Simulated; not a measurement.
# AsH2 (doublet): wave-function methods side by side at angle H2–As1–H3 = 180.0°, cc-pVDZ

Aim: climb from Hartree-Fock through coupled cluster and multireference methods for AsH2 (doublet) at one geometry and basis, and see what each rung misses.

Computed with an electronic-structure code, Gaussian basis. Level: cc-pVDZ, core rule «outside noble gas», up to 14 orbitals frozen.

The runs, in order: UHF; CCSD(T) on ROHF; CCSD(T) on UHF; BCCD(T) on ROHF; CISD; CCSDT(Q) on ROHF; CCSDT(Q) on UHF; CASSCF and MRCISD+Q, 3 electrons in 3 orbitals; CASSCF and NEVPT2, 3 electrons in 3 orbitals; CASSCF and MRCISD+Q, 7 electrons in 6 orbitals; CASSCF and NEVPT4(SD), 7 electrons in 6 orbitals; CASSCF and NEVPT2, 7 electrons in 6 orbitals; Full CI.

11 further runs of the same task are left out: 7 that didn't finish, 4 set aside as unsound or not needed.

## (1) What is computed

The geometry derives from a PBE0/def2-TZVP stationary point (not a proven minimum). One angle is set to the value named; bond lengths are kept. No spin-orbit coupling is included. The filled d shell of As may be among the frozen orbitals whatever the setting's name suggests; the logs give the count.

3 atoms, charge 0, spin multiplicity 2.

Atoms are counted from 1 here; the program's logs count them from 0.

Bond lengths: As1–H2 1.526 Å, As1–H3 1.526 Å. Angles: H2–As1–H3 180.0°.

In the tables R marks a restricted open-shell determinant and U an unrestricted one; 'pair' is the active space of 3 electrons in 3 orbitals; 'valence' is the active space of 7 electrons in 6 orbitals; energies count from the table's Hartree-Fock row.

## (2) UHF

File in.yaml:

```yaml
crystal:
  periodic: [false, false, false]
  atoms:
    - {symbol: As, position_ang: [0.000000, 0.000000, 0.000000]}
    - {symbol: H, position_ang: [0.000000, 0.000000, 1.526319]}
    - {symbol: H, position_ang: [0.000000, 0.000000, -1.526319]}
basis:
  gaussian: {orbitals: cc-pVDZ}
magnetization: {spin_polarized: true, initial_magnetization: 1}
hamiltonian: {xc: hf}
output: {orbitals: {seedname: orbitals}}
```

The run is started by

```bash
$ dft run in.yaml --threads 1 --pin off --events-out ev --progress --plain --max-ram 2393MiB
```

Output:

```text
Functional definition: HF
  name "HF"
  cite "Fock, Z. Phys. 61, 126 (1930) doi:10.1007/BF01340294"
  parent pbe
  exchange = exact_x
  correlation = 0
417 factors; integrals over basis functions are off by at most 1.3e-3 eV
mean field evaluation 1: about -60821.7021 eV, gradient 6.3e0 eV
mean field evaluation 2: about -60821.7023 eV, gradient 6.3e0 eV
mean field evaluation 4: about -60822.1070 eV, gradient 6.2e-1 eV
mean field evaluation 8: about -60822.1156 eV, gradient 3.0e-3 eV
mean field evaluation 16: about -60822.3857 eV, gradient 1.5e-2 eV
mean field evaluation 32: about -60822.1449 eV, gradient 9.3e-1 eV
mean field evaluation 64: about -60817.6013 eV, gradient 8.0e0 eV
mean field evaluation 96: about -60822.1903 eV, gradient 3.7e-1 eV
mean field evaluation 128: about -60822.1032 eV, gradient 6.7e-1 eV
mean field -60822.38569767 eV, -2235.1814474957 hartree, gradient 3.0e-5 eV, S^2 1.413396; 8 other end points of the search recorded, 0 dependent functions left out
reference -60822.38569767 eV, -2235.1814474957 hartree; 18, 17 occupied and 19, 20 virtual orbitals, 417 factors
Total energy: -60822.38569767 eV, -2235.1814474957 hartree
```

Run time: 3.9 s. Hardware: 1 thread of Intel Xeon at 2.50GHz, shared host.

From the report: ⟨S²⟩ of the determinant 1.413 (pure doublet: 0.75). The determinant is far from a pure spin state, so its energy mixes those of several spin states (harmless only where they are near-degenerate, as at dissociation).

## (3) CCSD(T) on ROHF

Edit in.yaml of step 2 so:

```diff
@@ -8,4 +8,3 @@
   gaussian: {orbitals: cc-pVDZ}
-magnetization: {spin_polarized: true, initial_magnetization: 1}
-hamiltonian: {xc: hf}
-output: {orbitals: {seedname: orbitals}}
+magnetization: {spin_polarized: false, initial_magnetization: 1}
+correlation: {method: ccsd_t, electrons: outside_noble_gas}
```

The command is unchanged.

Output, cut to the lines that bear on the results:

```text
Functional definition: HF
  name "HF"
  cite "Fock, Z. Phys. 61, 126 (1930) doi:10.1007/BF01340294"
  parent pbe
[...]
417 factors; integrals over basis functions are off by at most 1.3e-3 eV
[...]
mean field -60821.99145613 eV, -2235.1669593863 hartree, gradient 1.5e-6 eV, S^2 0.750000; 5 other end points of the search recorded, 0 dependent functions left out
[...]
determinant -60821.99145613 eV, -2235.1669593863 hartree, with singles and doubles -60825.69093925 eV, -2235.3029128832 hartree
determinant -60820.35457272 eV, -2235.1068050304 hartree, with singles and doubles -60824.13623139 eV, -2235.2457784234 hartree
unrestricted determinant -60822.38569767 eV, -2235.1814474957 hartree, S^2 1.4134
14 core orbitals not correlated: weight in the atoms' cores, before any rotation towards them, 1.000 or more for the frozen orbitals, at most 0.000 for the correlated occupied ones
reference -60821.99145613 eV, -2235.1669593863 hartree; 4, 3 occupied and 19, 20 virtual orbitals, 417 factors
second order -2.95640853 eV of doubles, -0.06221895 eV of singles
cycle   1  -3.69947507 eV  change    8.0e-6 eV  update   3.4e-4
[...]
cycle   6  -3.69941810 eV  change   -4.4e-6 eV  update   1.0e-6
perturbative correction -0.08940970 eV, -0.0032857458 hartree
Total energy: -60825.78028393 eV, -2235.3061962398 hartree
```

Wall time 7 s (1 thread of Intel Xeon at 2.50GHz, shared host).

From the report: correlation -3.7888 eV; T1 0.019; largest double amplitude 0.11.

## (4) CCSD(T) on UHF

Edit in.yaml of step 3 so:

```diff
@@ -8,3 +8,3 @@
   gaussian: {orbitals: cc-pVDZ}
-magnetization: {spin_polarized: false, initial_magnetization: 1}
+magnetization: {spin_polarized: true, initial_magnetization: 1}
 correlation: {method: ccsd_t, electrons: outside_noble_gas}
```

The command is unchanged.

Output, cut to the lines that bear on the results:

```text
Functional definition: HF
  name "HF"
  cite "Fock, Z. Phys. 61, 126 (1930) doi:10.1007/BF01340294"
  parent pbe
[...]
417 factors; integrals over basis functions are off by at most 1.3e-3 eV
[...]
mean field -60822.38569767 eV, -2235.1814474957 hartree, gradient 1.9e-6 eV, S^2 1.413394; 17 other end points of the search recorded, 0 dependent functions left out
determinant -60822.38569767 eV, -2235.1814474957 hartree, with singles and doubles -60825.67256902 eV, -2235.3022377899 hartree
determinant -60822.08592134 eV, -2235.1704309188 hartree, with singles and doubles -60825.28319912 eV, -2235.2879287099 hartree
determinant -60822.03933194 eV, -2235.1687187899 hartree, with singles and doubles -60825.33347055 eV, -2235.2897761509 hartree
determinant -60820.63149117 eV, -2235.1169815957 hartree, with singles and doubles -60824.14637829 eV, -2235.2461513149 hartree
[...]
determinant -60822.08592134 eV, -2235.1704309188 hartree, with singles and doubles -60825.29824118 eV, -2235.2884814956 hartree
determinant -60822.03933194 eV, -2235.1687187899 hartree, with singles and doubles -60825.34693382 eV, -2235.2902709171 hartree
determinant -60822.11560429 eV, -2235.1715217468 hartree, with singles and doubles -60825.69780806 eV, -2235.3031653076 hartree
determinant -60822.11560429 eV, -2235.1715217468 hartree, with singles and doubles -60825.69773485 eV, -2235.3031626172 hartree
14 core orbitals not correlated: weight in the atoms' cores, before any rotation towards them, 1.000 or more for the frozen orbitals, at most 0.000 for the correlated occupied ones
reference -60822.38569767 eV, -2235.1814474957 hartree; 4, 3 occupied and 19, 20 virtual orbitals, 417 factors
second order -2.55457260 eV of doubles, -0.00000000 eV of singles
cycle   1  -3.30662820 eV  change    2.1e-6 eV  update   2.1e-6
perturbative correction -0.08829204 eV, -0.0032446725 hartree
Total energy: -60825.78061791 eV, -2235.3062085132 hartree
```

Run time: 15 s. Hardware: 1 thread of Intel Xeon at 2.50GHz, shared host.

From the report: ⟨S²⟩ of the determinant 1.413 (pure doublet: 0.75); correlation -3.3949 eV; T1 0.077; largest double amplitude 0.10. The determinant is far from a pure spin state, so its energy mixes those of several spin states (harmless only where they are near-degenerate, as at dissociation).

## (5) BCCD(T) on ROHF

Edit in.yaml of step 4 so:

```diff
@@ -8,3 +8,3 @@
   gaussian: {orbitals: cc-pVDZ}
-magnetization: {spin_polarized: true, initial_magnetization: 1}
-correlation: {method: ccsd_t, electrons: outside_noble_gas}
+magnetization: {spin_polarized: false, initial_magnetization: 1}
+correlation: {method: bccd_t, electrons: outside_noble_gas}
```

The command is unchanged.

Output, cut to the lines that bear on the results:

```text
Functional definition: HF
  name "HF"
  cite "Fock, Z. Phys. 61, 126 (1930) doi:10.1007/BF01340294"
  parent pbe
[...]
417 factors; integrals over basis functions are off by at most 1.3e-3 eV
[...]
mean field -60821.99145613 eV, -2235.1669593863 hartree, gradient 1.5e-6 eV, S^2 0.750000; 5 other end points of the search recorded, 0 dependent functions left out
[...]
determinant -60821.99145613 eV, -2235.1669593863 hartree, with singles and doubles -60825.69093925 eV, -2235.3029128832 hartree
determinant -60820.35457272 eV, -2235.1068050304 hartree, with singles and doubles -60824.13623139 eV, -2235.2457784234 hartree
unrestricted determinant -60822.38569767 eV, -2235.1814474957 hartree, S^2 1.4134
14 core orbitals not correlated: weight in the atoms' cores, before any rotation towards them, 1.000 or more for the frozen orbitals, at most 0.000 for the correlated occupied ones
reference -60821.99145613 eV, -2235.1669593863 hartree; 4, 3 occupied and 19, 20 virtual orbitals, 417 factors
second order -2.95640853 eV of doubles, -0.06221895 eV of singles
cycle   1  -3.70261270 eV  change   -3.1e-3 eV  update   2.6e-3
[...]
cycle   7  -3.70110461 eV  change    3.7e-6 eV  update   3.3e-6
perturbative correction -0.08791616 eV, -0.0032308594 hartree
Total energy: -60825.78047691 eV, -2235.3062033315 hartree
```

It took 7.5 s on 1 thread of Intel Xeon at 2.50GHz, shared host.

From the report: correlation -3.7890 eV; largest double amplitude 0.11.

## (6) CISD

Edit in.yaml of step 5 so:

```diff
@@ -9,2 +9,2 @@
 magnetization: {spin_polarized: false, initial_magnetization: 1}
-correlation: {method: bccd_t, electrons: outside_noble_gas}
+correlation: {active_space: {ras: {orbitals: [3, 1, 19], electrons: 7, max_holes: 2, max_particles: 2}, fixed_orbitals: true}}
```

Same command.

Output:

```text
Functional definition: HF
  name "HF"
  cite "Fock, Z. Phys. 61, 126 (1930) doi:10.1007/BF01340294"
  parent pbe
  exchange = exact_x
  correlation = 0
417 factors; integrals over basis functions are off by at most 1.3e-3 eV
mean field evaluation 1: about -60821.6961 eV, gradient 7.9e0 eV
mean field evaluation 2: about -60821.6962 eV, gradient 7.9e0 eV
mean field evaluation 4: about -60821.9911 eV, gradient 2.5e-1 eV
mean field evaluation 8: about -60821.9915 eV, gradient 1.1e-6 eV
mean field evaluation 16: about -60821.9915 eV, gradient 2.4e-4 eV
mean field -60821.99145613 eV, -2235.1669593863 hartree, gradient 1.5e-6 eV, S^2 0.750000; 4 other end points of the search recorded, 0 dependent functions left out
reference -60821.99145613 eV, -2235.1669593863 hartree; 18, 17 occupied and 19, 20 virtual orbitals, 417 factors
state -60825.52517532 eV, -2235.2968211711 hartree
Total energy: -60825.52517532 eV, -2235.2968211711 hartree
```

Wall time 2.9 s (1 thread of Intel Xeon at 2.50GHz, shared host).

From the report: 1,270 determinants.

## (7) CCSDT(Q) on ROHF

Edit in.yaml of step 6 so:

```diff
@@ -9,2 +9,2 @@
 magnetization: {spin_polarized: false, initial_magnetization: 1}
-correlation: {active_space: {ras: {orbitals: [3, 1, 19], electrons: 7, max_holes: 2, max_particles: 2}, fixed_orbitals: true}}
+correlation: {method: ccsdt_q, electrons: outside_noble_gas}
```

The command is unchanged.

Output, cut to the lines that bear on the results:

```text
Functional definition: HF
  name "HF"
  cite "Fock, Z. Phys. 61, 126 (1930) doi:10.1007/BF01340294"
  parent pbe
[...]
693 factors; integrals over basis functions are off by at most 1.4e-7 eV
[...]
mean field -60821.99148602 eV, -2235.1669604848 hartree, gradient 2.6e-6 eV, S^2 0.750000; 5 other end points of the search recorded, 0 dependent functions left out
[...]
determinant -60821.99148602 eV, -2235.1669604848 hartree, with singles and doubles -60825.69097646 eV, -2235.3029142506 hartree
determinant -60820.35461373 eV, -2235.1068065375 hartree, with singles and doubles -60824.13627949 eV, -2235.2457801910 hartree
unrestricted determinant -60822.38573331 eV, -2235.1814488054 hartree, S^2 1.4134
14 core orbitals not correlated: weight in the atoms' cores, before any rotation towards them, 1.000 or more for the frozen orbitals, at most 0.000 for the correlated occupied ones
reference -60821.99148602 eV, -2235.1669604848 hartree; 4, 3 occupied and 19, 20 virtual orbitals, 693 factors
second order -2.95642546 eV of doubles, -0.06221888 eV of singles
cycle   1  -3.48980081 eV  change   -4.7e-1 eV  update   6.3e-2
[...]
cycle  15  -3.80707382 eV  change   -7.5e-8 eV  update   1.6e-7
perturbative correction -0.00833564 eV, -0.0003063293 hartree
Total energy: -60825.80689548 eV, -2235.3071741963 hartree
```

Wall time 16 s (1 thread of Intel Xeon at 2.50GHz, shared host).

From the report: correlation -3.8154 eV; T1 0.019; largest double amplitude 0.12.

## (8) CCSDT(Q) on UHF

Edit in.yaml of step 7 so:

```diff
@@ -8,3 +8,3 @@
   gaussian: {orbitals: cc-pVDZ}
-magnetization: {spin_polarized: false, initial_magnetization: 1}
+magnetization: {spin_polarized: true, initial_magnetization: 1}
 correlation: {method: ccsdt_q, electrons: outside_noble_gas}
```

Same command.

Output, cut to the lines that bear on the results:

```text
Functional definition: HF
  name "HF"
  cite "Fock, Z. Phys. 61, 126 (1930) doi:10.1007/BF01340294"
  parent pbe
[...]
693 factors; integrals over basis functions are off by at most 1.4e-7 eV
[...]
mean field -60822.38573331 eV, -2235.1814488054 hartree, gradient 2.6e-6 eV, S^2 1.413398; 17 other end points of the search recorded, 0 dependent functions left out
determinant -60822.38573331 eV, -2235.1814488054 hartree, with singles and doubles -60825.67260777 eV, -2235.3022392138 hartree
determinant -60822.08596333 eV, -2235.1704324617 hartree, with singles and doubles -60825.28324377 eV, -2235.2879303507 hartree
determinant -60822.03936987 eV, -2235.1687201839 hartree, with singles and doubles -60825.33351318 eV, -2235.2897777176 hartree
determinant -60820.63153267 eV, -2235.1169831209 hartree, with singles and doubles -60824.14642449 eV, -2235.2461530128 hartree
[...]
determinant -60822.03936987 eV, -2235.1687201839 hartree, with singles and doubles -60825.34697869 eV, -2235.2902725659 hartree
determinant -60822.11563421 eV, -2235.1715228464 hartree, with singles and doubles -60825.69784472 eV, -2235.3031666548 hartree
determinant -60822.11563421 eV, -2235.1715228464 hartree, with singles and doubles -60825.69777149 eV, -2235.3031639635 hartree
14 core orbitals not correlated: weight in the atoms' cores, before any rotation towards them, 1.000 or more for the frozen orbitals, at most 0.000 for the correlated occupied ones
reference -60822.38573331 eV, -2235.1814488054 hartree; 4, 3 occupied and 19, 20 virtual orbitals, 693 factors
second order -2.55458128 eV of doubles, -0.00000000 eV of singles
cycle   1  -3.02017457 eV  change   -4.7e-1 eV  update   6.5e-2
[...]
cycle  35  -3.41220095 eV  change   -5.0e-7 eV  update   3.3e-7
perturbative correction -0.01215156 eV, -0.0004465616 hartree
Total energy: -60825.81008582 eV, -2235.3072914390 hartree
```

Run time: 26 s. Hardware: 1 thread of Intel Xeon at 2.50GHz, shared host.

From the report: ⟨S²⟩ of the determinant 1.413 (pure doublet: 0.75); correlation -3.4244 eV; T1 0.194; largest double amplitude 0.19. The determinant is far from a pure spin state, so its energy mixes those of several spin states (harmless only where they are near-degenerate, as at dissociation).

## (9) CASSCF and MRCISD+Q, 3 electrons in 3 orbitals

Edit in.yaml of step 8 so:

```diff
@@ -8,3 +8,3 @@
   gaussian: {orbitals: cc-pVDZ}
-magnetization: {spin_polarized: true, initial_magnetization: 1}
-correlation: {method: ccsdt_q, electrons: outside_noble_gas}
+magnetization: {spin_polarized: false, initial_magnetization: 1}
+correlation: {method: fic_mrcisd_q, electrons: outside_noble_gas, active_space: {window: {electrons: 3, orbitals: 3}}}
```

The command is unchanged.

Output, cut to the lines that bear on the results:

```text
Functional definition: HF
  name "HF"
  cite "Fock, Z. Phys. 61, 126 (1930) doi:10.1007/BF01340294"
  parent pbe
[...]
417 factors; integrals over basis functions are off by at most 1.3e-3 eV
[...]
mean field -60821.99145613 eV, -2235.1669593863 hartree, gradient 1.5e-6 eV, S^2 0.750000; 4 other end points of the search recorded, 0 dependent functions left out
reference -60821.99145613 eV, -2235.1669593863 hartree; 18, 17 occupied and 19, 20 virtual orbitals, 417 factors
state -60822.55349073 eV, -2235.1876137769 hartree
contracted CI cycle   1: correlation 0.00000000 eV, 0.0000000000 hartree, residual 1.22e1 eV
contracted CI cycle   2: correlation -2.87862708 eV, -0.1057875941 hartree, residual 2.34e0 eV
contracted CI cycle   3: correlation -3.00346123 eV, -0.1103751643 hartree, residual 8.74e-1 eV
contracted CI cycle   4: correlation -3.02417484 eV, -0.1111363756 hartree, residual 4.18e-1 eV
[...]
contracted CI cycle   5: correlation -3.20424923 eV, -0.1177539874 hartree, residual 1.34e-1 eV
contracted CI cycle   6: correlation -3.20472331 eV, -0.1177714095 hartree, residual 5.40e-2 eV
contracted CI cycle   7: correlation -3.20479755 eV, -0.1177741378 hartree, residual 1.75e-2 eV
contracted CI cycle   8: correlation -3.20480367 eV, -0.1177743628 hartree, residual 4.10e-3 eV
contracted CI cycle   9: correlation -3.20480402 eV, -0.1177743754 hartree, residual 1.09e-3 eV
state -60822.37099500 eV, -2235.1809071825 hartree; corrected -60825.82893215 eV, -2235.3079840289 hartree
state -60822.37099500 eV, -2235.1809071825 hartree; corrected -60825.82893215 eV, -2235.3079840289 hartree
the orbitals are reached from a further start. From the first start the search ends at -60822.55348021 eV, -2235.1876133904 hartree
WARN: the results are in doubt because another end's mean lies 0.182 eV lower, and its corrected mean 0.009 eV higher
Total energy: -60825.82893215 eV, -2235.3079840289 hartree
In doubt: another end's mean lies 0.182 eV lower, and its corrected mean 0.009 eV higher
```

Run time: 6 s. Hardware: 1 thread of Intel Xeon at 2.50GHz, shared host.

From the report: 2 determinants; active occupations 1.93, 1.00, 0.07. The program marks this result as in doubt; its last lines say why.

## (10) CASSCF and NEVPT2, 3 electrons in 3 orbitals

Edit in.yaml of step 9 so:

```diff
@@ -9,2 +9,2 @@
 magnetization: {spin_polarized: false, initial_magnetization: 1}
-correlation: {method: fic_mrcisd_q, electrons: outside_noble_gas, active_space: {window: {electrons: 3, orbitals: 3}}}
+correlation: {method: sc_nevpt2, electrons: outside_noble_gas, active_space: {window: {electrons: 3, orbitals: 3}}}
```

Launched as before.

Output, cut to the lines that bear on the results:

```text
Functional definition: HF
  name "HF"
  cite "Fock, Z. Phys. 61, 126 (1930) doi:10.1007/BF01340294"
  parent pbe
[...]
417 factors; integrals over basis functions are off by at most 1.3e-3 eV
[...]
mean field -60821.99145613 eV, -2235.1669593863 hartree, gradient 1.5e-6 eV, S^2 0.750000; 4 other end points of the search recorded, 0 dependent functions left out
reference -60821.99145613 eV, -2235.1669593863 hartree; 18, 17 occupied and 19, 20 virtual orbitals, 417 factors
state -60822.55349073 eV, -2235.1876137769 hartree
state -60822.55349073 eV, -2235.1876137769 hartree; corrected -60825.05129225 eV, -2235.2794062898 hartree
state -60822.37099500 eV, -2235.1809071825 hartree
state -60822.37099500 eV, -2235.1809071825 hartree; corrected -60824.99040639 eV, -2235.2771687757 hartree
state -60822.55349073 eV, -2235.1876137769 hartree; corrected -60825.05129225 eV, -2235.2794062898 hartree
Total energy: -60825.05129225 eV, -2235.2794062898 hartree
```

It took 4.5 s on 1 thread of Intel Xeon at 2.50GHz, shared host.

From the report: 5 determinants; active occupations 1.95, 1.00, 0.05.

## (11) CASSCF and MRCISD+Q, 7 electrons in 6 orbitals

Edit in.yaml of step 10 so:

```diff
@@ -9,2 +9,2 @@
 magnetization: {spin_polarized: false, initial_magnetization: 1}
-correlation: {method: sc_nevpt2, electrons: outside_noble_gas, active_space: {window: {electrons: 3, orbitals: 3}}}
+correlation: {method: fic_mrcisd_q, electrons: outside_noble_gas, active_space: {window: {electrons: 7, orbitals: 6}, shells: [{species: As, l: s, shell: 4}, {species: As, l: p, shell: 4}, {species: H, l: s, shell: 1}]}}
```

The command is unchanged.

Output, cut to the lines that bear on the results:

```text
Functional definition: HF
  name "HF"
  cite "Fock, Z. Phys. 61, 126 (1930) doi:10.1007/BF01340294"
  parent pbe
[...]
693 factors; integrals over basis functions are off by at most 1.4e-7 eV
[...]
mean field -60821.99148602 eV, -2235.1669604848 hartree, gradient 2.6e-6 eV, S^2 0.750000; 4 other end points of the search recorded, 0 dependent functions left out
reference -60821.99148602 eV, -2235.1669604848 hartree; 18, 17 occupied and 19, 20 virtual orbitals, 693 factors
state -60823.16679774 eV, -2235.2101523938 hartree
contracted CI cycle   1: correlation 0.00000000 eV, 0.0000000000 hartree, residual 1.13e1 eV
contracted CI cycle   2: correlation -2.41690610 eV, -0.0888196610 hartree, residual 2.18e0 eV
contracted CI cycle   3: correlation -2.50399152 eV, -0.0920199913 hartree, residual 4.27e-1 eV
contracted CI cycle   4: correlation -2.50728450 eV, -0.0921410057 hartree, residual 1.08e-1 eV
contracted CI cycle   5: correlation -2.50748275 eV, -0.0921482915 hartree, residual 2.34e-2 eV
contracted CI cycle   6: correlation -2.50749172 eV, -0.0921486210 hartree, residual 4.95e-3 eV
contracted CI cycle   7: correlation -2.50749215 eV, -0.0921486369 hartree, residual 1.16e-3 eV
contracted CI cycle   8: correlation -2.50749217 eV, -0.0921486378 hartree, residual 3.09e-4 eV
state -60823.16679774 eV, -2235.2101523938 hartree; corrected -60825.81516713 eV, -2235.3074781736 hartree
Total energy: -60825.81516713 eV, -2235.3074781736 hartree
Checks for a lower state left out: starts, orbital_swaps
```

Wall time 3.7 s (1 thread of Intel Xeon at 2.50GHz, shared host).

From the report: 38 determinants; active occupations 1.99, 1.98, 1.94, 1.00, 0.08, 0.01.

(Part 1 of 2 ends here.)
